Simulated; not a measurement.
Crystal: Sc2CO.

```
Sc O C
1.0
     1.62139    0.93611    5.29006
    -1.62139    0.93611    5.29006
     0.00000   -1.87222    5.29006
Sc O C
2 1 1
Direct
  0.75359 0.75359 0.75359
  0.24641 0.24641 0.24641
  0.00000 0.00000 0.00000
  0.50000 0.50000 0.50000
```

The cell comes from a database or a generator and needn't be the stable form of this composition.

Below is the output of the program for this cell. Logs are shortened: lines on timing, memory, paths and dates and some standing lists are left out, and cuts for length are marked.

```text
Warning: output.stress: scf.convergence.dr2_threshold = 1e-7 eV (the SCF's general default) is looser than the 4e-10 eV advised for a printed stress (1e-10 eV for each atom of the cell: 4). What an SCF threshold leaves in a stress goes as its square root, and in the free energy as the threshold itself, and one threshold admits the most on a small cell: of the crystals measured, under no hybrid functional and no lock of the moments, on runs that ended without the residual-converged pass, on stresses that held no estimate of that error, the worst erred by over 100 MPa in a component at 1e-7 eV an atom and by under 5 at 1e-10. Set scf.convergence.dr2_threshold to 4e-10 eV or tighter. The threshold is an SCF's pass mark: one that does not reach it within its budget of iterations ends unconverged, or closes short of it on a stop that the run arms, and scf.convergence.dr2_threshold's page says what that costs each kind of run
Warning: output.stress: scf.exx.energy_threshold = 1e-6 eV is looser than the 4e-8 eV advised for a stress under a hybrid functional (1e-8 eV for each atom of the cell: 4). Every SCF of the exchange loop can meet its threshold on dr2 while the loop round them stops early: no threshold on dr2 bounds what that leaves in the stress. Set scf.exx.energy_threshold to 4e-8 eV or tighter. The threshold is the loop's pass mark: a loop that does not reach it within its budget of cycles ends unconverged, and scf.exx.energy_threshold's page has the law
Warning: RAYON_NUM_THREADS=2 ignored (pool sized by the plan → 2); use --threads N
basis.fft_grid_basis auto: the FFT boxes are laid along the combinations [[1, 0, -1], [0, 1, -1], [0, 0, 1]] of the cell's own vectors, 3.243, 3.243 and 5.612 Å long. The dense box has 24×24×45 points. Along the cell's own vectors, as sized, it would have 45×45×45, 3.52 times as many. Of the 12 symmetry operations that the crystal satisfies within crystal.symmetry.tolerance (time reversal apart; of a slab, those that keep its plane) the dense box along the cell's own vectors carries 12, and the one as laid loses 8 of those. basis.fft_grid_basis: typed keeps the cell's own vectors: state it where this run's energies or levels are differenced outside the engine with another run's, or held beside a run that keeps those vectors.
Engine: dft, x86_64-unknown-linux-gnu
Pseudopotentials: kind: paw
Pseudopotential: Sc, paw, valence charge 11, recommended cutoff 500 eV (meta_gga), Sc.paw
Pseudopotential: O, paw, valence charge 6, recommended cutoff 500 eV (meta_gga), O.paw
Pseudopotential: C, paw, valence charge 4, recommended cutoff 500 eV (meta_gga), C.paw
Functional definition: unnamed
  parameter a_1 = 0.35
  exchange = (1 - a_1)*r2scan_x + a_1*exact_x
  correlation = r2scan_c
Crystal: 4 atoms, lattice volume = 48.175 Å³
Basis set: ecut = 500 eV, 1219 PW (Γ), FFT grids on a1−a3, a2−a3, a3, exchange–correlation on 96×96×180 points (64 copies of the dense FFT grid, shifted against one another)
Bands: 20, of which v1, the nominal top of the filled ones, is band 16 counted from 1 (15 counted from 0)
Symmetry: 12 space group operations
Space group: R-3m (ITA 166), of the structure as read, at distance tolerance 3.6e-5 Å
k-points: 32 of 216
Non-local potential: Sc, projectors of the file, l = 0: 3, l = 1: 2, l = 2: 3, l = 3: 1
[... 91 lines left out ...]
  E_nonlocal   = 225.929746
  E_hartree    = 560.842383
  E_xc         = -223.558027
  E_vxc        = -306.155754  (∫ρ·V_xc dr)
  E_exx        = -153.288868  (= α·E_x^exact, valence–valence)
  E_paw        = -2133.187939  (= ΣΔE_a)
  E_vpaw       = -209.702553  (= ΣTr[D̂ρ^β])
  E_aug_tail   = 0.001009  (compensation charges beyond the density's cutoff)
  E_vtau       = 14.509884  (kinetic-family band-sum trace: ∫τ·v_τ [+ j·A + Jᵃ·Aᵃ] dr)
  E_ewald      = -2490.631655
  E_core_change = -0.784936  (= ΣΔE_core)
  E_smearing   = -0.000000  (= −TS)
  E_closure    = -0.000000  (closes the sum)
  Σ components = -5104.859252   (vs F -5104.859252, Δ=9.09e-13)
--- Forces (eV/Å), atoms counted from 1 ---
  atom   1  Sc     0.00000000    -0.00000000     0.41840350
  atom   2  Sc     0.00000000     0.00000000    -0.41840350
  atom   3  O     -0.00000000     0.00000000     0.00000000
  atom   4  C     -0.00000000     0.00000000     0.00000000
  max |Σ_I F_I| component: 1.11e-16 eV/Å
--- Stress (GPa, compression-positive) ---
       -2.825928       0.000000       0.000000
        0.000000      -2.825928       0.000000
        0.000000       0.000000      -3.989519
  P = ⅓ Tr σ = -3.2138 GPa (-32.138 kbar)
--- Band table (eV; the first three rows and the last of 32) ---
  k-point 0: bands = ["-44.0914", "-44.0088", "-20.4342", "-19.7934", "-19.7934", "-19.7691", "-19.7462", "-19.7462", "-11.4092", "-0.1686", "3.9631", "5.7325", "5.7325", "10.0551", "11.3164", "11.3164", "16.0592", "16.0592", "16.1125", "17.1845"]
  k-point 1: bands = ["-44.0730", "-44.0014", "-20.3581", "-19.9031", "-19.8830", "-19.8178", "-19.7848", "-19.7703", "-11.3168", "-0.0030", "4.3468", "5.4354", "5.7069", "9.4746", "10.0847", "10.9524", "15.6828", "16.8669", "16.9205", "17.1140"]
  k-point 2: bands = ["-44.0323", "-43.9904", "-20.1881", "-20.1376", "-20.1078", "-19.8643", "-19.8459", "-19.8194", "-11.1650", "0.5255", "4.5226", "4.9178", "5.6120", "8.4362", "9.2384", "10.5452", "15.1796", "16.8382", "18.2226", "18.3464"]
  k-point 31: bands = ["-44.0625", "-44.0380", "-20.1360", "-20.0931", "-19.7791", "-19.7791", "-19.7608", "-19.7608", "-11.3499", "-0.5234", "5.4749", "5.8836", "5.8836", "8.1121", "10.6101", "10.6101", "16.3632", "16.3756", "16.9759", "16.9759"]
```

Question: What input gives this log?

Answer: Single point with r2SCAN0 form with a typed share of exact exchange, no spin polarisation. The files as run (others can give the same):

input.yaml
```yaml
crystal:
  lattice:
    - [1.6213891627, 0.9361094695, 5.2900639587]
    - [-1.6213891627, 0.9361094695, 5.2900639587]
    - [0.0, -1.8722189391, 5.2900639587]
  atoms:
    - { symbol: Sc, position: [0.75358596, 0.75358596, 0.75358596] }
    - { symbol: Sc, position: [0.24641404, 0.24641404, 0.24641404] }
    - { symbol: O, position: [0.0, 0.0, 0.0] }
    - { symbol: C, position: [0.5, 0.5, 0.5] }
hamiltonian:
  xc: { exchange: r2scan, correlation: r2scan, exx: { coeff: 0.35 } }
  pseudopotentials: { kind: paw }
kpoints:
  mp_grid: { grid: [6, 6, 6] }
scf:
  occupations: { method: fermi_dirac, width: 0.05 }
output:
  forces: true
  stress: true
  eigenvalues: true
```

Potentials or basis: built-in PAW.
Command:
```sh
$ dft run input.yaml --threads 2 --pin off --max-ram 5632MiB --backend cpu --events-out ev --progress --plain --runs-dir out
```

Caveat: the PAW data sets come from PBE, with cores solved anew for the run's functional, which leaves a small shift of forces and pressure; the thresholds are loose for stress.

Timing: the run behind this (4 atoms in its input) took 1.8 min of wall time on 2 threads of Intel Xeon Platinum 8259CL (Skylake/Cascade Lake), with a peak memory of 2.7 GiB. The host was shared with other jobs. The program was a development build.
